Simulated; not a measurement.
# GeF+ (singlet): the correlation ladder at distance Ge1–F2 = 3.135 Å, cc-pVDZ

How much of the correlation energy of GeF+ (singlet) does each wave-function method recover here?

The runs use an electronic-structure code, Gaussian basis; cc-pVDZ, core rule «outside noble gas», up to 15 orbitals frozen.

To be run: UHF; CCSD(T) on RHF; CCSD(T) on UHF; BCCD(T) on RHF; CISD; CCSDT(Q) on RHF; CCSDT(Q) on UHF; CCSDTQ on RHF; CASSCF and MRCISD+Q, 2 electrons in 2 orbitals; CASSCF and NEVPT2, 2 electrons in 2 orbitals; CASSCF and MRCISD+Q, 10 electrons in 8 orbitals; CASSCF and NEVPT4(SD), 10 electrons in 8 orbitals; CASSCF and NEVPT2, 10 electrons in 8 orbitals.

41 further runs of the same task are left out: 18 for a known fault of the program, 20 that didn't finish, 3 set aside as unsound or not needed.

## Step 1: The geometry

The geometry derives from a PBE0/def2-TZVP stationary point (not a proven minimum). One bond is set to the value named and the two fragments are kept rigid. No spin-orbit coupling is included. The filled d shell of Ge may be among the frozen orbitals whatever the setting's name suggests; the logs give the count.

2 atoms, charge 1, spin multiplicity 1.

Atoms are counted from 1 here; the program's logs count them from 0.

No contacts short enough for the rule that draws bonds.

In the tables R marks a restricted determinant and U an unrestricted one; 'pair' is the active space of 2 electrons in 2 orbitals; 'valence' is the active space of 10 electrons in 8 orbitals; energies count from the table's Hartree-Fock row.

## Step 2: UHF

Input file in.yaml:

```yaml
crystal:
  periodic: [false, false, false]
  atoms:
    - {symbol: Ge, position_ang: [0.000000, 0.000000, 0.000000]}
    - {symbol: F, position_ang: [0.000000, 0.000000, 3.135000]}
basis:
  gaussian: {orbitals: cc-pVDZ}
total_charge: 1
magnetization: {spin_polarized: true, initial_magnetization: 0}
hamiltonian: {xc: hf}
output: {orbitals: {seedname: orbitals}}
```

Started as:

```
$ dft run in.yaml --threads 1 --pin off --events-out ev --progress --plain --max-ram 2393MiB
```

What it wrote:

```text
Functional definition: HF
  name "HF"
  cite "Fock, Z. Phys. 61, 126 (1930) doi:10.1007/BF01340294"
  parent pbe
  exchange = exact_x
  correlation = 0
459 factors; integrals over basis functions are off by at most 8.1e-4 eV
mean field evaluation 1: about -59153.2477 eV, gradient 5.4e1 eV
mean field evaluation 2: about -59153.2481 eV, gradient 5.4e1 eV
mean field evaluation 4: about -59156.1617 eV, gradient 4.4e1 eV
mean field evaluation 8: about -59164.5249 eV, gradient 2.5e0 eV
mean field evaluation 16: about -59164.5825 eV, gradient 2.7e-2 eV
mean field evaluation 32: about -59168.2568 eV, gradient 1.3e-1 eV
mean field evaluation 64: about -59168.3659 eV, gradient 8.8e-1 eV
mean field evaluation 96: about -59168.2689 eV, gradient 1.7e0 eV
mean field evaluation 128: about -59168.3887 eV, gradient 2.3e-2 eV
mean field evaluation 160: about -59168.2682 eV, gradient 3.3e0 eV
mean field evaluation 192: about -59168.0239 eV, gradient 7.8e0 eV
mean field evaluation 224: about -59168.1870 eV, gradient 4.0e-1 eV
mean field evaluation 256: about -59168.3881 eV, gradient 3.5e-1 eV
mean field evaluation 288: about -59168.2169 eV, gradient 2.7e-1 eV
mean field evaluation 320: about -59168.3947 eV, gradient 1.0e0 eV
mean field -59168.40353199 eV, -2174.3987240161 hartree, gradient 1.0e-6 eV, S^2 1.010586; 10 other end points of the search recorded, 0 dependent functions left out
reference -59168.40353199 eV, -2174.3987240161 hartree; 20, 20 occupied and 21, 21 virtual orbitals, 459 factors
Total energy: -59168.40353199 eV, -2174.3987240161 hartree
```

Run time: 5.5 s. Hardware: 1 thread of Intel Xeon Platinum 8259CL at 2.50GHz, shared host.

From the report: ⟨S²⟩ of the determinant 1.011 (pure singlet: 0.00). The determinant is far from a pure spin state, so its energy mixes those of several spin states (harmless only where they are near-degenerate, as at dissociation).

The unrestricted solution breaks the spin symmetry, so the restricted determinant is unstable here.

## Step 3: CCSD(T) on RHF

Changes to in.yaml since step 2:

```diff
@@ -8,4 +8,3 @@
 total_charge: 1
-magnetization: {spin_polarized: true, initial_magnetization: 0}
-hamiltonian: {xc: hf}
-output: {orbitals: {seedname: orbitals}}
+magnetization: {spin_polarized: false}
+correlation: {method: ccsd_t, electrons: outside_noble_gas}
```

Launched as before.

What it wrote (excerpt; [...] marks lines left out):

```text
Functional definition: HF
  name "HF"
  cite "Fock, Z. Phys. 61, 126 (1930) doi:10.1007/BF01340294"
  parent pbe
[...]
459 factors; integrals over basis functions are off by at most 8.1e-4 eV
[...]
mean field -59164.58252136 eV, -2174.2583044657 hartree, gradient 2.2e-6 eV, S^2 0.000000; 2 other end points of the search recorded, 0 dependent functions left out; unrestricted orbitals would lower it
[...]
unrestricted determinant -59168.40353194 eV, -2174.3987240144 hartree, S^2 1.0106
15 core orbitals not correlated: weight in the atoms' cores, before any rotation towards them, 1.000 or more for the frozen orbitals, at most 0.000 for the correlated occupied ones
reference -59164.58252136 eV, -2174.2583044657 hartree; 5, 5 occupied and 21, 21 virtual orbitals, 459 factors
second order -7.95241642 eV of doubles, -0.00000000 eV of singles
cycle   1  -7.31635901 eV  change   -7.1e-1 eV  update   1.3e-1
[...]
cycle  19  -8.68265066 eV  change    3.4e-6 eV  update   8.0e-7
perturbative correction -0.86903221 eV, -0.0319363447 hartree
WARN: these amplitudes may be one of several solutions (largest doubles amplitude 0.56, level shift 5.89 eV)
Total energy: -59174.13420424 eV, -2174.6093223370 hartree
```

Wall time 11 s (1 thread of Intel Xeon Platinum 8259CL at 2.50GHz, shared host).

From the report: correlation -9.5517 eV; T1 0.082; largest double amplitude 0.56. The report flags that the cluster equations may have other roots.

## Step 4: CCSD(T) on UHF

Changes to in.yaml since step 3:

```diff
@@ -8,3 +8,3 @@
 total_charge: 1
-magnetization: {spin_polarized: false}
+magnetization: {spin_polarized: true, initial_magnetization: 0}
 correlation: {method: ccsd_t, electrons: outside_noble_gas}
```

The command is unchanged.

What it wrote (excerpt; [...] marks lines left out):

```text
Functional definition: HF
  name "HF"
  cite "Fock, Z. Phys. 61, 126 (1930) doi:10.1007/BF01340294"
  parent pbe
[...]
459 factors; integrals over basis functions are off by at most 8.1e-4 eV
[...]
mean field -59168.40353199 eV, -2174.3987240161 hartree, gradient 1.6e-8 eV, S^2 1.010586; 28 other end points of the search recorded, 0 dependent functions left out
determinant -59168.40353199 eV, -2174.3987240161 hartree, with singles and doubles -59173.84289272 eV, -2174.5986168361 hartree
determinant -59168.38461921 eV, -2174.3980289845 hartree, with singles and doubles -59173.82065115 eV, -2174.5977994737 hartree
determinant -59168.25558963 eV, -2174.3932872349 hartree, with singles and doubles -59173.72061560 eV, -2174.5941232350 hartree
determinant -59168.21745412 eV, -2174.3918857807 hartree, with singles and doubles -59173.65203017 eV, -2174.5916027670 hartree
[...]
determinant -59168.38461921 eV, -2174.3980289845 hartree, with singles and doubles -59173.82112525 eV, -2174.5978168965 hartree
determinant -59168.25558963 eV, -2174.3932872349 hartree, with singles and doubles -59173.73239632 eV, -2174.5945561684 hartree
determinant -59168.21745412 eV, -2174.3918857807 hartree, with singles and doubles -59173.65245419 eV, -2174.5916183493 hartree
determinant -59168.18832615 eV, -2174.3908153476 hartree, with singles and doubles -59173.61055920 eV, -2174.5900787367 hartree
15 core orbitals not correlated: weight in the atoms' cores, before any rotation towards them, 1.000 or more for the frozen orbitals, at most 0.000 for the correlated occupied ones
reference -59168.40353199 eV, -2174.3987240161 hartree; 5, 5 occupied and 21, 21 virtual orbitals, 459 factors
second order -4.72308366 eV of doubles, -0.00000000 eV of singles
cycle   1  -5.44150325 eV  change   -3.6e-6 eV  update   7.4e-6
perturbative correction -0.04327914 eV, -0.0015904789 hartree
Total energy: -59173.88831437 eV, -2174.6002860511 hartree
```

Run time: 32 s. Hardware: 1 thread of Intel Xeon Platinum 8259CL at 2.50GHz, shared host.

From the report: ⟨S²⟩ of the determinant 1.011 (pure singlet: 0.00); correlation -5.4848 eV; T1 0.010; largest double amplitude 0.09. The determinant is far from a pure spin state, so its energy mixes those of several spin states (harmless only where they are near-degenerate, as at dissociation).

## Step 5: BCCD(T) on RHF

Changes to in.yaml since step 4:

```diff
@@ -8,3 +8,3 @@
 total_charge: 1
-magnetization: {spin_polarized: true, initial_magnetization: 0}
-correlation: {method: ccsd_t, electrons: outside_noble_gas}
+magnetization: {spin_polarized: false}
+correlation: {method: bccd_t, electrons: outside_noble_gas}
```

Same command.

What it wrote (excerpt; [...] marks lines left out):

```text
Functional definition: HF
  name "HF"
  cite "Fock, Z. Phys. 61, 126 (1930) doi:10.1007/BF01340294"
  parent pbe
[...]
459 factors; integrals over basis functions are off by at most 8.1e-4 eV
[...]
mean field -59164.58252136 eV, -2174.2583044657 hartree, gradient 2.2e-6 eV, S^2 0.000000; 2 other end points of the search recorded, 0 dependent functions left out; unrestricted orbitals would lower it
[...]
unrestricted determinant -59168.40353194 eV, -2174.3987240144 hartree, S^2 1.0106
15 core orbitals not correlated: weight in the atoms' cores, before any rotation towards them, 1.000 or more for the frozen orbitals, at most 0.000 for the correlated occupied ones
reference -59164.58252136 eV, -2174.2583044657 hartree; 5, 5 occupied and 21, 21 virtual orbitals, 459 factors
second order -7.95241642 eV of doubles, -0.00000000 eV of singles
cycle   1  -7.38790815 eV  change   -7.8e-1 eV  update   1.3e-1
[...]
cycle  20  -8.68206324 eV  change    6.6e-6 eV  update   1.1e-6
perturbative correction -0.63845935 eV, -0.0234629483 hartree
WARN: these amplitudes may be one of several solutions (largest doubles amplitude 0.52, level shift 5.89 eV)
Total energy: -59173.90304395 eV, -2174.6008273531 hartree
```

It took 12 s on 1 thread of Intel Xeon Platinum 8259CL at 2.50GHz, shared host.

From the report: correlation -9.3205 eV; largest double amplitude 0.52. The report flags that the cluster equations may have other roots.

## Step 6: CISD

Changes to in.yaml since step 5:

```diff
@@ -8,3 +8,2 @@
 total_charge: 1
-magnetization: {spin_polarized: false}
-correlation: {method: bccd_t, electrons: outside_noble_gas}
+correlation: {active_space: {ras: {orbitals: [5, 0, 21], electrons: 10, max_holes: 2, max_particles: 2}, fixed_orbitals: true}}
```

Same command.

What it wrote:

```text
Functional definition: HF
  name "HF"
  cite "Fock, Z. Phys. 61, 126 (1930) doi:10.1007/BF01340294"
  parent pbe
  exchange = exact_x
  correlation = 0
459 factors; integrals over basis functions are off by at most 8.1e-4 eV
mean field evaluation 1: about -59153.3680 eV, gradient 7.7e1 eV
mean field evaluation 2: about -59153.4588 eV, gradient 7.6e1 eV
mean field evaluation 4: about -59156.2293 eV, gradient 6.2e1 eV
mean field evaluation 8: about -59164.4367 eV, gradient 3.5e0 eV
mean field evaluation 16: about -59164.5825 eV, gradient 3.0e-4 eV
mean field evaluation 32: about -59158.3508 eV, gradient 1.8e1 eV
mean field evaluation 64: about -59164.5683 eV, gradient 1.4e0 eV
mean field -59164.58252136 eV, -2174.2583044657 hartree, gradient 2.2e-6 eV, S^2 0.000000; 2 other end points of the search recorded, 0 dependent functions left out
reference -59164.58252136 eV, -2174.2583044657 hartree; 20, 20 occupied and 21, 21 virtual orbitals, 459 factors
state -59172.23826303 eV, -2174.5396477827 hartree
Total energy: -59172.23826303 eV, -2174.5396477827 hartree
```

Wall time 2.2 s (1 thread of Intel Xeon Platinum 8259CL at 2.50GHz, shared host).

From the report: 4,140 determinants.

## Step 7: CCSDT(Q) on RHF

Changes to in.yaml since step 6:

```diff
@@ -8,2 +8,3 @@
 total_charge: 1
-correlation: {active_space: {ras: {orbitals: [5, 0, 21], electrons: 10, max_holes: 2, max_particles: 2}, fixed_orbitals: true}}
+magnetization: {spin_polarized: false}
+correlation: {method: ccsdt_q, electrons: outside_noble_gas}
```

The command is unchanged.

What it wrote (excerpt; [...] marks lines left out):

```text
Functional definition: HF
  name "HF"
  cite "Fock, Z. Phys. 61, 126 (1930) doi:10.1007/BF01340294"
  parent pbe
[...]
704 factors; integrals over basis functions are off by at most 1.5e-7 eV
[...]
mean field -59164.58252529 eV, -2174.2583046101 hartree, gradient 1.9e-6 eV, S^2 0.000000; 2 other end points of the search recorded, 0 dependent functions left out; unrestricted orbitals would lower it
[...]
unrestricted determinant -59168.40356461 eV, -2174.3987252151 hartree, S^2 1.0106
15 core orbitals not correlated: weight in the atoms' cores, before any rotation towards them, 1.000 or more for the frozen orbitals, at most 0.000 for the correlated occupied ones
reference -59164.58252529 eV, -2174.2583046101 hartree; 5, 5 occupied and 21, 21 virtual orbitals, 704 factors
second order -7.95246237 eV of doubles, -0.00000000 eV of singles
cycle   1  -7.31637092 eV  change   -7.1e-1 eV  update   1.4e-1
[...]
cycle  39  -9.30035865 eV  change    1.3e-7 eV  update   4.9e-7
perturbative correction -0.30528430 eV, -0.0112189912 hartree
WARN: the results are in doubt because among natural orbitals full CI differs from the method by +0.129 eV
Total energy: -59174.18816824 eV, -2174.6113054775 hartree
In doubt: among natural orbitals full CI differs from the method by +0.129 eV
```

Run time: 21 s. Hardware: 1 thread of Intel Xeon Platinum 8259CL at 2.50GHz, shared host.

From the report: correlation -9.6056 eV; T1 0.097; largest double amplitude 0.66. The program marks this result as in doubt; its last lines say why.

## Step 8: CCSDT(Q) on UHF

Changes to in.yaml since step 7:

```diff
@@ -8,3 +8,3 @@
 total_charge: 1
-magnetization: {spin_polarized: false}
+magnetization: {spin_polarized: true, initial_magnetization: 0}
 correlation: {method: ccsdt_q, electrons: outside_noble_gas}
```

The command is unchanged.

What it wrote (excerpt; [...] marks lines left out):

```text
Functional definition: HF
  name "HF"
  cite "Fock, Z. Phys. 61, 126 (1930) doi:10.1007/BF01340294"
  parent pbe
[...]
704 factors; integrals over basis functions are off by at most 1.5e-7 eV
[...]
mean field -59168.40356461 eV, -2174.3987252151 hartree, gradient 3.6e-8 eV, S^2 1.010586; 32 other end points of the search recorded, 0 dependent functions left out
determinant -59168.40356461 eV, -2174.3987252151 hartree, with singles and doubles -59173.84293834 eV, -2174.5986185126 hartree
determinant -59168.38466084 eV, -2174.3980305142 hartree, with singles and doubles -59173.82070652 eV, -2174.5978015085 hartree
determinant -59168.25560523 eV, -2174.3932878082 hartree, with singles and doubles -59173.72063916 eV, -2174.5941241007 hartree
determinant -59168.21748937 eV, -2174.3918870762 hartree, with singles and doubles -59173.65207528 eV, -2174.5916044246 hartree
[...]
determinant -59168.25560523 eV, -2174.3932878082 hartree, with singles and doubles -59173.73242189 eV, -2174.5945571079 hartree
determinant -59168.21748937 eV, -2174.3918870762 hartree, with singles and doubles -59173.65249969 eV, -2174.5916200213 hartree
determinant -59168.18836536 eV, -2174.3908167884 hartree, with singles and doubles -59173.61060973 eV, -2174.5900805938 hartree
15 core orbitals not correlated: weight in the atoms' cores, before any rotation towards them, 1.000 or more for the frozen orbitals, at most 0.000 for the correlated occupied ones
reference -59168.40356461 eV, -2174.3987252151 hartree; 5, 5 occupied and 21, 21 virtual orbitals, 704 factors
second order -4.72309997 eV of doubles, -0.00000000 eV of singles
cycle   1  -5.22380778 eV  change   -5.0e-1 eV  update   5.9e-2
[...]
cycle  36  -5.57164396 eV  change   -1.5e-7 eV  update   1.9e-7
perturbative correction -0.12906341 eV, -0.0047429930 hartree
WARN: these amplitudes may be one of several solutions (largest doubles amplitude 0.57, level shift 0.00 eV)
Total energy: -59174.10427199 eV, -2174.6082223470 hartree
```

Wall time 78 s (1 thread of Intel Xeon Platinum 8259CL at 2.50GHz, shared host); peak memory 0.35 GiB.

From the report: ⟨S²⟩ of the determinant 1.011 (pure singlet: 0.00); correlation -5.7007 eV; T1 0.081; largest double amplitude 0.57. The determinant is far from a pure spin state, so its energy mixes those of several spin states (harmless only where they are near-degenerate, as at dissociation). The report flags that the cluster equations may have other roots.

## Step 9: CCSDTQ on RHF

Changes to in.yaml since step 8:

```diff
@@ -8,3 +8,3 @@
 total_charge: 1
-magnetization: {spin_polarized: true, initial_magnetization: 0}
-correlation: {method: ccsdt_q, electrons: outside_noble_gas}
+magnetization: {spin_polarized: false}
+correlation: {method: ccsdtq, electrons: outside_noble_gas}
```

The command is unchanged.

What it wrote (excerpt; [...] marks lines left out):

```text
Functional definition: HF
  name "HF"
  cite "Fock, Z. Phys. 61, 126 (1930) doi:10.1007/BF01340294"
  parent pbe
[...]
704 factors; integrals over basis functions are off by at most 1.5e-7 eV
[...]
mean field -59164.58252529 eV, -2174.2583046101 hartree, gradient 1.9e-6 eV, S^2 0.000000; 2 other end points of the search recorded, 0 dependent functions left out; unrestricted orbitals would lower it
[...]
unrestricted determinant -59168.40356461 eV, -2174.3987252151 hartree, S^2 1.0106
15 core orbitals not correlated: weight in the atoms' cores, before any rotation towards them, 1.000 or more for the frozen orbitals, at most 0.000 for the correlated occupied ones
reference -59164.58252529 eV, -2174.2583046101 hartree; 5, 5 occupied and 21, 21 virtual orbitals, 704 factors
second order -7.95246237 eV of doubles, -0.00000000 eV of singles
cycle   1  -7.31637092 eV  change   -7.1e-1 eV  update   1.4e-1
[...]
cycle 137  -9.45003599 eV  change   -2.0e-9 eV  update   3.0e-7
WARN: these amplitudes may be one of several solutions (largest doubles amplitude 0.58, level shift 16.65 eV)
Total energy: -59174.03256128 eV, -2174.6055870272 hartree
```

Run time: 10 min. Hardware: 1 thread of Intel Xeon Platinum 8259CL at 2.50GHz, shared host; peak memory 0.57 GiB.

From the report: correlation -9.4500 eV; T1 0.175; largest double amplitude 0.58. The report flags that the cluster equations may have other roots.

## Step 10: CASSCF and MRCISD+Q, 2 electrons in 2 orbitals

Changes to in.yaml since step 9:

```diff
@@ -8,3 +8,2 @@
 total_charge: 1
-magnetization: {spin_polarized: false}
-correlation: {method: ccsdtq, electrons: outside_noble_gas}
+correlation: {method: fic_mrcisd_q, electrons: outside_noble_gas, active_space: {window: {electrons: 2, orbitals: 2}}}
```

Launched as before.

What it wrote (excerpt; [...] marks lines left out):

```text
Functional definition: HF
  name "HF"
  cite "Fock, Z. Phys. 61, 126 (1930) doi:10.1007/BF01340294"
  parent pbe
[...]
459 factors; integrals over basis functions are off by at most 8.1e-4 eV
[...]
mean field -59164.58252136 eV, -2174.2583044657 hartree, gradient 2.2e-6 eV, S^2 0.000000; 2 other end points of the search recorded, 0 dependent functions left out; unrestricted orbitals would lower it
reference -59164.58252136 eV, -2174.2583044657 hartree; 20, 20 occupied and 21, 21 virtual orbitals, 459 factors
state -59168.22035691 eV, -2174.3919924561 hartree
contracted CI cycle   1: correlation 0.00000000 eV, 0.0000000000 hartree, residual 2.69e1 eV
contracted CI cycle   2: correlation -5.23519226 eV, -0.1923897669 hartree, residual 2.47e0 eV
contracted CI cycle   3: correlation -5.31924872 eV, -0.1954787850 hartree, residual 6.28e-1 eV
contracted CI cycle   4: correlation -5.32428585 eV, -0.1956638959 hartree, residual 1.68e-1 eV
[...]
contracted CI cycle  10: correlation -7.38392626 eV, -0.2713542851 hartree, residual 2.08e-2 eV
contracted CI cycle  11: correlation -7.38393752 eV, -0.2713546987 hartree, residual 1.32e-2 eV
contracted CI cycle  12: correlation -7.38394092 eV, -0.2713548239 hartree, residual 7.01e-3 eV
contracted CI cycle  13: correlation -7.38394166 eV, -0.2713548511 hartree, residual 2.65e-3 eV
contracted CI cycle  14: correlation -7.38394177 eV, -0.2713548552 hartree, residual 1.12e-3 eV
state -59164.97201070 eV, -2174.2726179350 hartree; corrected -59174.06777064 eV, -2174.6068809472 hartree
state -59164.97201070 eV, -2174.2726179350 hartree; corrected -59174.06777064 eV, -2174.6068809472 hartree
the orbitals are reached from a further start. From the first start the search ends at -59168.21099620 eV, -2174.3916484565 hartree
WARN: the results are in doubt because another end's mean lies 3.248 eV lower, and its corrected mean 0.161 eV higher
Total energy: -59174.06777064 eV, -2174.6068809472 hartree
In doubt: another end's mean lies 3.248 eV lower, and its corrected mean 0.161 eV higher
```

Run time: 5.5 s. Hardware: 1 thread of Intel Xeon Platinum 8259CL at 2.50GHz, shared host.

From the report: 2 determinants; active occupations 1.96, 0.04. Mind the lines of doubt at the end of the log.

[end of part 1 of 2]
